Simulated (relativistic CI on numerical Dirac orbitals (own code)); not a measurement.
# Th V (Th⁴⁺): levels and lines

The task is the spectrum of Th⁴⁺: levels, purity of their labels, lifetimes and lines; runs with one setting changed show what the result hangs on.

Program: relativistic CI on numerical Dirac orbitals (own code) version 4. Level of theory: Dirac-Coulomb-Breit CI, KLI orbitals optimised for each configuration, model QED (radiative potential, 1s self-energy scaled to tabulated hydrogen-like ionisation energies), valence Slater integrals scaled by 0.85, P86 correlation energy added to each configuration. These are calculated values, not measurements, unless marked.

## (1) The system

- ion: Th⁴⁺ (Th V)
- nuclear charge: 90
- electrons: 86
- isotope: A = 232
- first configuration typed: [Xe] 4f14 5d10 6s2 6p6

The outer shells:

first configuration typed
```
[Xe] core
4f [↑↓][↑↓][↑↓][↑↓][↑↓][↑↓][↑↓]
5d [↑↓][↑↓][↑↓][↑↓][↑↓]
6s [↑↓]
6p [↑↓][↑↓][↑↓]
```

## (2) CI with the chosen configurations

The run's settings:

```ini
atom Th  Z=90  charge=4  electrons=86
nucleus A=232  rms_radius_fm=5.7848
hamiltonian dirac-coulomb  breit=on  qed=on  c_scale=1
orbitals kli  potential=per-configuration
slater_scale 0.85
correlation p86
mixing on
configurations
  [Xe] 4f14 5d10 6s2 6p6
  [Xe] 4f14 5d10 6s2 6p5 6d
  [Xe] 4f14 5d10 5f 6s2 6p5
  [Xe] 4f14 5d10 6s2 6p5 6f
  [Xe] 4f14 5d10 6s2 6p5 7s
  [Xe] 4f14 5d10 6s 6p6 6d
  [Xe] 4f14 5d10 6s2 6p5 7p
  [Xe] 4f14 5d10 6s2 6p5 7d
  [Xe] 4f14 5d10 6s2 6p5 8s
  [Xe] 4f14 5d10 6s 6p6 6f
  [Xe] 4f14 5d10 6s2 6p5 8p
  [Xe] 4f14 5d10 5f 6s 6p6
  [Xe] 4f14 5d10 6s2 6p5 7f
  [Xe] 4f14 5d10 6s2 6p5 8d
  [Xe] 4f14 5d10 6s2 6p5 9s
  [Xe] 4f14 5d10 5g 6s2 6p5
  [Xe] 4f14 5d10 6s2 6p5 9p
  [Xe] 4f14 5d10 6s 6p6 7s
  [Xe] 4f14 5d10 6s 6p6 7p
  [Xe] 4f14 5d10 5f2 6p6
  [Xe] 4f14 5d10 5f2 6p5 6d
  [Xe] 4f14 5d10 5f3 6p5
  [Xe] 4f14 5d10 5f2 6p5 6f
  [Xe] 4f14 5d10 5f2 6p5 7s
  [Xe] 4f14 5d10 5f2 6p5 7p
  [Xe] 4f14 5d10 6p6 6d2
  [Xe] 4f14 5d10 6p5 6d3
  [Xe] 4f14 5d10 5f 6p5 6d2
  [Xe] 4f14 5d10 6p5 6d2 6f
  [Xe] 4f14 5d10 6p5 6d2 7s
  [Xe] 4f14 5d10 6p5 6d2 7p
  [Xe] 4f14 5d10 6p6 6f2
  [Xe] 4f14 5d10 6p5 6d 6f2
  [Xe] 4f14 5d10 5f 6p5 6f2
  [Xe] 4f14 5d10 6p5 6f3
  [Xe] 4f14 5d10 6p5 6f2 7s
  [Xe] 4f14 5d10 6p5 6f2 7p
end
```

On the command line:

```sh
$ python run_levels.py task.json out
```

task.json lists these runs, among others, and the program works through them in turn.

Main fields of the result record, rounded:

```text
{
  "status": "converged",
  "levels [i, E_cm, J2, conf, term, w_term, jj, w_jj, g, tau_s, A_per_gI_MHz, B_per_Q_MHz]": [
    [0, 0, 0, "6s2 6p6", "1S", 0.999, "closed", 0.999, "-", "-", "-", "-"],
    [1, 138047.52, 2, "6s2 6p5 5f", "3D", 0.9962, "6p3/2^3 5f5/2", 0.9962, 0.4982, 3360, -1748, -584.3],
    [2, 142974.02, 4, "6s2 6p5 5f", "3D", 0.8288, "6p3/2^3 5f5/2", 0.6766, 1.085, 0.001743, -21.05, 2122],
    [3, 146326.66, 8, "6s2 6p5 5f", "3G", 0.6044, "6p3/2^3 5f5/2", 0.9935, 1.04, "-", 1744, -7071],
    [4, 147140.7, 10, "6s2 6p5 5f", "3G", 0.999, "6p3/2^3 5f7/2", 0.999, 1.2, 142.5, 1299, -6983],
    [5, 149695.11, 6, "6s2 6p5 5f", "3D", 0.4774, "6p3/2^3 5f7/2", 0.5565, 1.182, 0.199, 647.6, 2778],
    [6, 152593.45, 6, "6s2 6p5 5f", "1F", 0.541, "6p3/2^3 5f5/2", 0.565, 0.9708, 0.4516, 1095, 2040],
    [7, 157507.5, 8, "6s2 6p5 5f", "3F", 0.6555, "6p3/2^3 5f7/2", 0.9945, 1.166, 0.1441, 1025, 2263],
    [8, 161928.43, 4, "6s2 6p5 5f", "1D", 0.55, "6p3/2^3 5f7/2", 0.6702, 0.8685, 2.325e-05, -555, 1387],
    [9, 162270.43, 0, "6s2 6p5 6d", "3P*", 0.9969, "6p3/2^3 6d3/2", 0.9969, "-", 3.64e-08, "-", "-"],
    [10, 166151.57, 2, "6s2 6p5 6d", "3P*", 0.8409, "6p3/2^3 6d3/2", 0.8182, 1.347, 2.076e-08, 1318, 1771],
    [11, 172308.03, 6, "6s2 6p5 6d", "3F*", 0.6145, "6p3/2^3 6d3/2", 0.9791, 1.086, 3.139e-08, 2478, -7317],
    [12, 172913.16, 4, "6s2 6p5 6d", "3P*", 0.4637, "6p3/2^3 6d3/2", 0.6031, 1.295, 3.036e-08, 1738, 941.7],
    [13, 173294.82, 8, "6s2 6p5 6d", "3F*", 0.9956, "6p3/2^3 6d5/2", 0.9956, 1.25, 3.07e-08, 1741, -7108],
    [14, 177731.05, 4, "6s2 6p5 6d", "1D*", 0.5751, "6p3/2^3 6d5/2", 0.597, 1.005, 3.342e-08, 1543, 2243],
    [15, 183908.08, 6, "6s2 6p5 6d", "3D*", 0.6446, "6p3/2^3 6d5/2", 0.9855, 1.216, 2.147e-08, 1401, 2162],
    [16, 199688.36, 2, "6s2 6p5 6d", "3D*", 0.4027, "6p3/2^3 6d5/2", 0.5003, 0.8749, 1.068e-10, -3141, -222.3],
    [17, 201893.67, 4, "6s2 6p5 7s", "3P*", 0.9733, "6p3/2^3 7s", 0.9733, 1.493, 1.122e-07, 1.409e+04, -7794],
    [18, 207155.33, 2, "6s2 6p5 7s", "1P*", 0.4588, "6p3/2^3 7s", 0.7029, 1.071, 3.568e-11, -5121, -2527],
    [19, 212334.55, 6, "6s2 6p5 5f", "3G", 0.6539, "6p1/2 6p3/2^4 5f5/2", 0.9896, 0.8444, 2.261e-06, 9100, 2757],
    [20, 216686.26, 6, "6s2 6p5 5f", "3D", 0.4095, "6p1/2 6p3/2^4 5f7/2", 0.9768, 1.168, 2.423e-07, -5829, 2809],
    [21, 219373.83, 8, "6s2 6p5 5f", "3G", 0.3493, "6p1/2 6p3/2^4 5f7/2", 0.9926, 1.093, 1.082e-06, 6763, 2066],
    [22, 222643.44, 4, "6s2 6p5 5f", "1D", 0.4356, "6p1/2 6p3/2^4 5f5/2", 0.9771, 0.8781, 2.625e-07, -7783, 921.4],
    [23, 239826.38, 4, "6s2 6p5 6d", "3F*", 0.6895, "6p1/2 6p3/2^4 6d3/2", 0.9835, 0.78, 1.779e-08, 1.394e+04, 2233],
    [24, 243175.53, 2, "6s2 6p5 7p", "3S", 0.4844, "6p3/2^3 7p1/2", 0.9397, 1.67, 3.906e-10, 1880, -3376],
    [25, 245215.16, 4, "6s2 6p5 7p", "3D", 0.5113, "6p3/2^3 7p1/2", 0.994, 1.153, 4.224e-10, 5977, -7965],
    [26, 247245.72, 4, "6s2 6p5 6d", "3D*", 0.4116, "6p1/2 6p3/2^4 6d5/2", 0.9816, 1.261, 1.781e-08, -8233, 1767],
    [27, 248900.85, 6, "6s2 6p5 6d", "3F*", 0.3733, "6p1/2 6p3/2^4 6d5/2", 0.9891, 1.115, 1.536e-08, 9290, 1314],
    [28, 258927.61, 6, "6s2 6p5 7p", "3D", 0.9957, "6p3/2^3 7p3/2", 0.9957, 1.334, 2.687e-10, 2387, -6268],
    [29, 259250.27, 2, "6s2 6p5 7p", "1P", 0.5948, "6p3/2^3 7p3/2", 0.9397, 1.194, 2.994e-10, 2646, 1529],
    [30, 260766.42, 2, "6s2 6p5 6d", "1P*", 0.5889, "6p1/2 6p3/2^4 6d3/2", 0.8629, 0.8867, 1.307e-11, -1.11e+04, -7.123],
    [31, 262420.53, 4, "6s2 6p5 7p", "3P", 0.6868, "6p3/2^3 7p3/2", 0.9961, 1.344, 2.924e-10, 2378, -492.2],
    [32, 267425.33, 0, "6s2 6p5 7p", "1S", 0.6001, "6p3/2^3 7p3/2", 0.9871, "-", 3.635e-10, "-", "-"],
    [33, 272435.39, 0, "6s2 6p5 7s", "3P*", 0.9938, "6p1/2 6p3/2^4 7s", 0.9938, "-", 5.795e-08, "-", "-"],
    [34, 273862.04, 2, "6s2 6p5 7s", "3P*", 0.6369, "6p1/2 6p3/2^4 7s", 0.9936, 1.321, 1.977e-10, 5.056e+04, -467.4],
    [35, 312698.61, 2, "6s2 6p5 7p", "3D", 0.4503, "6p1/2 6p3/2^4 7p1/2", 0.6204, 0.6009, 2.118e-10, 1.996e+04, 1.521],
    [36, 313381.77, 0, "6s2 6p5 7d", "3P*", 0.9956, "6p3/2^3 7d3/2", 0.9956, "-", 3.586e-10, "-", "-"],
    [37, 314690.66, 2, "6s2 6p5 7d", "3P*", 0.7763, "6p3/2^3 7d3/2", 0.8637, 1.286, 3.642e-10, 1433, 2521],
    [38, 315835.13, 6, "6s2 6p5 7d", "3F*", 0.5397, "6p3/2^3 7d3/2", 0.9955, 1.064, 3.656e-10, 2135, -8014],
    [39, 316708.76, 4, "6s2 6p5 7d", "3D*", 0.5589, "6p3/2^3 7d3/2", 0.7661, 1.233, 3.841e-10, 1919, 661.2],
    [40, 317187.52, 8, "6s2 6p5 7d", "3F*", 0.9955, "6p3/2^3 7d5/2", 0.9955, 1.25, 4.738e-10, 1616, -8009],
    [41, 318077.3, 4, "6s2 6p5 6f", "3D", 0.7197, "6p3/2^3 6f7/2", 0.6472, 1.117, 1.226e-10, -542.7, 283.4],
    [42, 318347.1, 4, "6s2 6p5 7d", "1D*", 0.6024, "6p3/2^3 7d5/2", 0.7108, 1.073, 4.383e-10, 1251, 3425],
    [43, 319796.25, 8, "6s2 6p5 6f", "3G", 0.4961, "6p3/2^3 6f5/2", 0.9855, 1.027, 1.044e-10, 1478, -7997],
    [44, 319920.33, 6, "6s2 6p5 7d", "3D*", 0.711, "6p3/2^3 7d5/2", 0.9986, 1.24, 4.777e-10, 1226, 1945],
    "... 92 more rows left out ..."
  ],
  "lines, the strongest and those to the lowest levels [upper, lower, type, S_au, A_per_s, branching]": [
    [2, 0, "E2", 0.4269, 571.2, 0.9958],
    [8, 0, "E2", 17.24, 4.298e+04, 0.9992],
    [18, 0, "E1", 4.659, 2.797e+10, 0.9981],
    [22, 0, "E2", 11.1, 1.36e+05, 0.03571],
    [30, 0, "E1", 6.374, 7.633e+10, 0.998],
    [43, 11, "E1", 11.51, 8.313e+09, 0.8678],
    [45, 13, "E1", 16.92, 9.837e+09, 1],
    [53, 15, "E1", 12.56, 7.545e+09, 0.8129],
    [54, 0, "E1", 1.36, 3.162e+10, 0.9262],
    [90, 3, "E1", 4.833, 1.72e+10, 0.4652],
    [91, 4, "E1", 8.335, 2.363e+10, 0.5509],
    [91, 7, "E1", 3.295, 8.148e+09, 0.1899],
    [94, 6, "E1", 2.816, 1.049e+10, 0.2304],
    [107, 27, "E1", 14.29, 9.565e+09, 0.993],
    [110, 11, "E1", 4.576, 2.488e+10, 0.4334],
    [113, 13, "E1", 6.012, 2.424e+10, 0.444],
    [113, 15, "E1", 3.286, 1.157e+10, 0.212],
    [121, 17, "E1", 3.883, 3.636e+10, 0.6591]
  ],
  "n_levels_all": 6004,
  "total_energy [Ha]": -26455.500118,
  "configurations [conf, odd, states, E_av_cm, breit_Ha, qed_Ha, corr_Ha]": [
    ["6s2 6p6", 0, 1, 610.468, 34.66, 24.28, -6.214],
    ["6s2 6p5 6d", 1, 60, 201736, 34.66, 24.28, -6.202],
    ["6s2 6p5 5f", 0, 84, 173261, 34.66, 24.28, -6.217],
    ["6s2 6p5 6f", 0, 84, 344986, 34.66, 24.28, -6.181],
    ["6s2 6p5 7s", 1, 12, 227039, 34.66, 24.28, -6.189],
    ["6s 6p6 6d", 0, 20, 412127, 34.66, 24.27, -6.2],
    ["6s2 6p5 7p", 0, 36, 279718, 34.66, 24.28, -6.185],
    ["6s2 6p5 7d", 1, 60, 341585, 34.66, 24.28, -6.183],
    ["6s2 6p5 8s", 1, 12, 344957, 34.66, 24.28, -6.18],
    ["6s 6p6 6f", 1, 28, 559538, 34.66, 24.27, -6.178],
    ["6s2 6p5 8p", 0, 36, 368233, 34.66, 24.28, -6.177],
    ["6s 6p6 5f", 1, 28, 379032, 34.66, 24.27, -6.214],
    ["6s2 6p5 7f", 0, 84, 399342, 34.66, 24.28, -6.176],
    ["6s2 6p5 8d", 1, 60, 398391, 34.66, 24.28, -6.174],
    "... 23 more rows left out ..."
  ],
  "radial 6s2 6p5 6d [Ha, bohr]": {"<r^-3>(6p)": 85.351, "<r^1>(6p)": 1.801, "<r^2>(6p)": 3.6262, "<r^4>(6p)": 18.906, "zeta(6p)": 0.21074, "<r^-3>(6d)": 7.3466, "<r^1>(6d)": 2.4379, "<r^2>(6d)": 6.6592, "<r^4>(6d)": 64.725, "F2(6p,6d)": 0.20651, "G1(6p,6d)": 0.22378, "G3(6p,6d)": 0.14321, "zeta(6d)": 0.010485},
  "ionisation_energy [eV]": 58.997
}
```

Run time: 10 s. Hardware: 1 thread of AMD EPYC 7R43 (Zen 3), shared host.

The same levels in spectroscopic notation (° marks odd parity):

```tsv
level	energy (cm⁻¹)	LS purity (%)	jj purity (%)	radiative lifetime (s)
6p6 1S0	0.0	100	100	-
6p5 5f 3D1	138048	100	100	3.4e+03
6p5 5f 3D2	142974	83	68	0.0017
6p5 5f [6p3/2^3 5f5/2] J=4	146327	60	99	-
6p5 5f 3G5	147141	100	100	1.4e+02
6p5 5f 3D3 + 3F	149695	48	56	0.2
6p5 5f 1F3	152593	54	57	0.45
6p5 5f [6p3/2^3 5f7/2] J=4	157508	66	99	0.14
6p5 5f 1D2	161928	55	67	2.3e-05
6p5 6d 3P°0	162270	100	100	3.6e-08
6p5 6d 3P°1	166152	84	82	2.1e-08
6p5 6d [6p3/2^3 6d3/2] J=3°	172308	61	98	3.1e-08
6p5 6d 3P°2 + 3D°	172913	46	60	3e-08
6p5 6d 3F°4	173295	100	100	3.1e-08
```

Where the configurations lie:

```tsv
configuration	levels among the lowest 60	parity	lowest (cm⁻¹)	highest (cm⁻¹)
6p6	1	even	0.0	0.0
6p5 5f	12	even	138048	222643
6p5 6d	12	odd	162270	260766
6p5 7s	4	odd	201894	273862
6p5 7p	10	even	243176	332270
6p5 7d	8	odd	313382	325274
6p5 6f	8	even	318077	322624
6p5 8s	2	odd	321104	321754
6p5 8p	3	even	339448	345942
```

Strongest E1 lines among the lowest 137 of 6004 levels, by gA:

```tsv
upper	lower	wavelength (nm)	A (1/s)
6p5 6d [6p1/2 6p3/2^4 6d3/2] J=1°	6p6 1S0	38.35	7.63e+10
6s 6p6 5f 3F°4	6p5 5f 3G5	42.98	2.36e+10
6s 6p6 6d 3D3	6p5 6d 3F°4	41.56	2.42e+10
6s 6p6 6d 3D2	6p5 6d [6p3/2^3 6d3/2] J=3°	42.08	2.49e+10
6s 6p6 5f 3F°3	6p5 5f [6p3/2^3 5f5/2] J=4	43.33	1.72e+10
6s 6p6 7s 3S1	6p5 7s 3P°2	41.63	3.64e+10
6p5 6f 3G5	6p5 6d 3F°4	68.17	9.84e+09
6p5 7d [6p3/2^3 7d5/2] J=1°	6p6 1S0	30.74	3.16e+10
6p5 6f [6p1/2 6p3/2^4 6f7/2] J=4	6p5 6d [6p1/2 6p3/2^4 6d5/2] J=3°	69.54	9.57e+09
6p5 7s [6p3/2^3 7s] J=1°	6p6 1S0	48.27	2.8e+10
```

## (3) Correlation estimate lda-sx

Changes to the settings of step 2:

```diff
@@ -5,3 +5,3 @@
 slater_scale 0.85
-correlation p86
+correlation lda-sx
 mixing on
```

From the record:

```text
{
  "status": "converged",
  "levels [i, E_cm, J2, conf, term, w_term, w_jj]": [
    [0, 0, 0, "6s2 6p6", "1S", 0.999, 0.999],
    [1, 137719.23, 2, "6s2 6p5 5f", "3D", 0.9962, 0.9962],
    [2, 142645.6, 4, "6s2 6p5 5f", "3D", 0.8288, 0.6766],
    [3, 145997.26, 8, "6s2 6p5 5f", "3G", 0.6044, 0.9935],
    [4, 146811.34, 10, "6s2 6p5 5f", "3G", 0.9991, 0.9991],
    [5, 149366.3, 6, "6s2 6p5 5f", "3D", 0.4773, 0.5564],
    [6, 152263.98, 6, "6s2 6p5 5f", "1F", 0.5411, 0.5649],
    [7, 157177.94, 8, "6s2 6p5 5f", "3F", 0.6555, 0.9945],
    [8, 161600.27, 4, "6s2 6p5 5f", "1D", 0.55, 0.6703],
    [9, 162042.97, 0, "6s2 6p5 6d", "3P*", 0.997, 0.997],
    [10, 165924.65, 2, "6s2 6p5 6d", "3P*", 0.841, 0.8183],
    [11, 172079.34, 6, "6s2 6p5 6d", "3F*", 0.6145, 0.9791],
    "... 125 more rows left out ..."
  ],
  "n_levels_all": 6004,
  "total_energy [Ha]": -26458.582652,
  "configurations [conf, odd, states, E_av_cm, breit_Ha, qed_Ha, corr_Ha]": [
    ["6s2 6p6", 0, 1, 610.191, 34.66, 24.28, -9.296],
    ["6s2 6p5 6d", 1, 60, 201506, 34.66, 24.28, -9.286],
    ["6s2 6p5 5f", 0, 84, 172931, 34.66, 24.28, -9.301],
    ["6s2 6p5 6f", 0, 84, 346398, 34.66, 24.28, -9.257],
    ["6s2 6p5 7s", 1, 12, 226963, 34.66, 24.28, -9.272],
    ["6s 6p6 6d", 0, 20, 412205, 34.66, 24.27, -9.282],
    ["6s2 6p5 7p", 0, 36, 280556, 34.66, 24.28, -9.263],
    ["6s2 6p5 7d", 1, 60, 344459, 34.66, 24.28, -9.252],
    ["6s2 6p5 8s", 1, 12, 347766, 34.66, 24.28, -9.25],
    ["6s 6p6 6f", 1, 28, 561052, 34.66, 24.27, -9.254],
    ["6s2 6p5 8p", 0, 36, 370883, 34.66, 24.28, -9.248],
    ["6s 6p6 5f", 1, 28, 378925, 34.66, 24.27, -9.297],
    ["6s2 6p5 7f", 0, 84, 401830, 34.66, 24.28, -9.247],
    ["6s2 6p5 8d", 1, 60, 401163, 34.66, 24.28, -9.244],
    "... 23 more rows left out ..."
  ],
  "ionisation_energy [eV]": 59.1921
}
```

Run time: 10 s. Hardware: 1 thread of AMD EPYC 7R43 (Zen 3), shared host.

Shifts of the excitation energies against the main run, counted from its lowest level (cm⁻¹):

```tsv
level	main run	shift
6p5 5f 3D1	138048	-328.3
6p5 5f 3D2	142974	-328.4
6p5 5f [6p3/2^3 5f5/2] J=4	146327	-329.4
6p5 5f 3G5	147141	-329.4
6p5 5f 3D3 + 3F	149695	-328.8
6p5 5f 1F3	152593	-329.5
6p5 5f [6p3/2^3 5f7/2] J=4	157508	-329.6
6p5 5f 1D2	161928	-328.2
6p5 6d 3P°0	162270	-227.5
6p5 6d 3P°1	166152	-226.9
6p5 6d [6p3/2^3 6d3/2] J=3°	172308	-228.7
6p5 6d 3P°2 + 3D°	172913	-226.3
```

## (4) No correlation estimate

Changes to the settings of step 3:

```diff
@@ -5,3 +5,3 @@
 slater_scale 0.85
-correlation lda-sx
+correlation none
 mixing on
```

From the record:

```text
{
  "status": "converged",
  "levels [i, E_cm, J2, conf, term, w_term, w_jj]": [
    [0, 0, 0, "6s2 6p6", "1S", 0.999, 0.999],
    [1, 138718.42, 2, "6s2 6p5 5f", "3D", 0.9961, 0.9961],
    [2, 143646.59, 4, "6s2 6p5 5f", "3D", 0.8288, 0.6764],
    [3, 147008.5, 8, "6s2 6p5 5f", "3G", 0.6044, 0.9934],
    [4, 147822.3, 10, "6s2 6p5 5f", "3G", 0.999, 0.999],
    [5, 150371.38, 6, "6s2 6p5 5f", "3D", 0.4779, 0.5575],
    [6, 153274.96, 6, "6s2 6p5 5f", "1F", 0.5407, 0.5661],
    [7, 158190.11, 8, "6s2 6p5 5f", "3F", 0.6555, 0.9944],
    [8, 159647.6, 0, "6s2 6p5 6d", "3P*", 0.9968, 0.9968],
    [9, 162604.78, 4, "6s2 6p5 5f", "1D", 0.5499, 0.67],
    [10, 163513.65, 2, "6s2 6p5 6d", "3P*", 0.8403, 0.8168],
    [11, 169695.52, 6, "6s2 6p5 6d", "3F*", 0.6145, 0.9791],
    [12, 170251.02, 4, "6s2 6p5 6d", "3P*", 0.4654, 0.5956],
    [13, 170683.74, 8, "6s2 6p5 6d", "3F*", 0.9957, 0.9957],
    [14, 175095.93, 4, "6s2 6p5 6d", "1D*", 0.5732, 0.5882],
    [15, 181292.24, 6, "6s2 6p5 6d", "3D*", 0.6446, 0.9855],
    "... 121 more rows left out ..."
  ],
  "n_levels_all": 6004,
  "total_energy [Ha]": -26449.286264,
  "configurations [conf, odd, states, E_av_cm, breit_Ha, qed_Ha, corr_Ha]": [
    ["6s2 6p6", 0, 1, 614.664, 34.66, 24.28, "-"],
    ["6s2 6p5 6d", 1, 60, 199123, 34.66, 24.28, "-"],
    ["6s2 6p5 5f", 0, 84, 173948, 34.66, 24.28, "-"],
    ["6s2 6p5 6f", 0, 84, 337840, 34.66, 24.28, "-"],
    ["6s2 6p5 7s", 1, 12, 221573, 34.66, 24.28, "-"],
    ["6s 6p6 6d", 0, 20, 408998, 34.66, 24.27, "-"],
    ["6s2 6p5 7p", 0, 36, 273321, 34.66, 24.28, "-"],
    ["6s2 6p5 7d", 1, 60, 334727, 34.66, 24.28, "-"],
    ["6s2 6p5 8s", 1, 12, 337484, 34.66, 24.28, "-"],
    ["6s 6p6 6f", 1, 28, 551695, 34.66, 24.27, "-"],
    ["6s2 6p5 8p", 0, 36, 360191, 34.66, 24.28, "-"],
    ["6s 6p6 5f", 1, 28, 378987, 34.66, 24.27, "-"],
    ["6s2 6p5 7f", 0, 84, 390985, 34.66, 24.28, "-"],
    ["6s2 6p5 8d", 1, 60, 389727, 34.66, 24.28, "-"],
    "... 23 more rows left out ..."
  ],
  "ionisation_energy [eV]": 57.6179
}
```

Run time: 10 s. Hardware: 1 thread of AMD EPYC 7R43 (Zen 3), shared host.

Shifts of the excitation energies against the main run, counted from its lowest level (cm⁻¹):

```tsv
level	main run	shift
6p5 5f 3D1	138048	+670.9
6p5 5f 3D2	142974	+672.6
6p5 5f [6p3/2^3 5f5/2] J=4	146327	+681.8
6p5 5f 3G5	147141	+681.6
6p5 5f 3D3 + 3F	149695	+676.3
6p5 5f 1F3	152593	+681.5
6p5 5f [6p3/2^3 5f7/2] J=4	157508	+682.6
6p5 5f 1D2	161928	+676.4
6p5 6d 3P°0	162270	-2622.8
6p5 6d 3P°1	166152	-2637.9
6p5 6d [6p3/2^3 6d3/2] J=3°	172308	-2612.5
6p5 6d 3P°2 + 3D°	172913	-2662.1
```

[end of part 1 of 2]
